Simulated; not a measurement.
# Ge₂H₃ (doublet): trial inputs and their diagnosis at a displaced geometry (v1)

2 inputs are run for Ge₂H₃ (doublet) as typed; the log has to tell whether the result can be used and what must change.

The runs use an electronic-structure code, Gaussian basis; the settings change from run to run.

15 further runs of the same task are left out: 6 that didn't finish, 9 set aside as unsound or not needed.

### 1 The system

The geometry is a PBE0/def2-TZVP stationary point (not a proven minimum) with its atoms shifted at random (size 0.040 Å). No spin-orbit coupling is included. The filled d shell of Ge may be among the frozen orbitals whatever the setting's name suggests; the logs give the count.

5 atoms, charge 0, spin multiplicity 2.

Atoms are counted from 1 here; the program's logs count them from 0.

Bond lengths: Ge1–Ge2 2.417 Å, Ge1–H3 1.550 Å, Ge1–H4 1.552 Å, Ge2–H5 1.611 Å. Angles: Ge2–Ge1–H3 127.8°, Ge2–Ge1–H4 122.3°, H3–Ge1–H4 109.9°, Ge1–Ge2–H5 89.4°.

As a file:

```xyz
5
Ge2H3
Ge    0.0011    0.0210    1.1877
Ge    0.0003   -0.0427   -1.2280
H     0.0483    1.2702    2.1045
H    -0.0545   -1.2671    2.0512
H    -0.0969    1.5648   -1.2534
```

### 2 Attempt 1

in.yaml

```yaml
crystal:
  periodic: [false, false, false]
  atoms:
    - {symbol: Ge, position_ang: [0.001132, 0.020955, 1.187741]}
    - {symbol: Ge, position_ang: [0.000299, -0.042711, -1.228013]}
    - {symbol: H, position_ang: [0.048263, 1.270237, 2.104542]}
    - {symbol: H, position_ang: [-0.054514, -1.267118, 2.051153]}
    - {symbol: H, position_ang: [-0.096898, 1.564826, -1.253412]}
basis:
  gaussian: {orbitals: cc-pVDZ}
magnetization: {spin_polarized: false, initial_magnetization: 1}
correlation: {method: sc_nevpt2, electrons: outside_noble_gas, active_space: {window: {electrons: 1, orbitals: 3}}}
output: {forces: true}
```

On the command line:

```sh
$ dft run in.yaml --threads 1 --pin off --events-out ev --progress --plain --max-ram 2393MiB
```

The program printed:

```text
Functional definition: HF
  name "HF"
  cite "Fock, Z. Phys. 61, 126 (1930) doi:10.1007/BF01340294"
  parent pbe
  exchange = exact_x
  correlation = 0
785 factors; integrals over basis functions are off by at most 1.2e-3 eV
mean field evaluation 1: about -112990.7918 eV, gradient 9.4e0 eV
mean field evaluation 2: about -112990.7955 eV, gradient 9.4e0 eV
mean field evaluation 4: about -112991.4025 eV, gradient 1.1e0 eV
mean field evaluation 8: about -112991.4229 eV, gradient 9.4e-3 eV
mean field evaluation 16: about -112991.0046 eV, gradient 5.6e0 eV
mean field -112991.42287955 eV, -4152.3582024863 hartree, gradient 2.0e-6 eV, S^2 0.750000; 1 other end points of the search recorded, 0 dependent functions left out
reference -112991.42287955 eV, -4152.3582024863 hartree; 34, 33 occupied and 35, 36 virtual orbitals, 785 factors
state -112991.42287955 eV, -4152.3582024863 hartree
state -112991.42287955 eV, -4152.3582024863 hartree; corrected -112995.93111324 eV, -4152.5238770186 hartree
WARN: 2 active orbitals are nearly empty or full. The corrections depend on them more than the energy does, and are more stable in an active space without them
the calculation of the forces begins
Error: an active orbital is full or empty, and SC-NEVPT2 has no forces then: leave it out of the active space
```

Wall time 8.5 s (1 thread of Arm Neoverse V2, shared host).

Diagnosis: The run stopped with an error. It says: «an active orbital is full or empty, and SC-NEVPT2 has no forces then: leave it out of the active space». Cure: drop the forces, or choose an active space whose orbitals are all partly filled.

### 3 Attempt 2

in.yaml

```yaml
crystal:
  periodic: [false, false, false]
  atoms:
    - {symbol: Ge, position_ang: [0.001132, 0.020955, 1.187741]}
    - {symbol: Ge, position_ang: [0.000299, -0.042711, -1.228013]}
    - {symbol: H, position_ang: [0.048263, 1.270237, 2.104542]}
    - {symbol: H, position_ang: [-0.054514, -1.267118, 2.051153]}
    - {symbol: H, position_ang: [-0.096898, 1.564826, -1.253412]}
basis:
  gaussian: {orbitals: cc-pVDZ}
magnetization: {spin_polarized: false, initial_magnetization: 2}
correlation: {method: ccsd_t, electrons: outside_noble_gas}
scf: {lower_state_search: off}
output: {forces: true}
```

Same command.

The program printed:

```text
Error: a molecule whose nuclei and cores have a total charge of 67 cannot have a net charge of 0 together with 2 unpaired electrons
```

It took 0.03 s on 1 thread of Arm Neoverse V2, shared host.

What is wrong: The run was refused. The number of unpaired electrons doesn't fit the electron count. To mend it, make charge and initial_magnetization agree.

### 4 How the runs ended

```
attempt                    level                ended                                                                                                   cause    time
      1      NEVPT2(1,3)/cc-pVDZ  stopped by an error  an active orbital is full or empty, and SC-NEVPT2 has no forces then: leave it out of the active space   8.5 s
      2  CCSD(T) on ROHF/cc-pVDZ              refused                                         the number of unpaired electrons doesn't fit the electron count  0.03 s
```

1 stopped by an error, 1 refused.
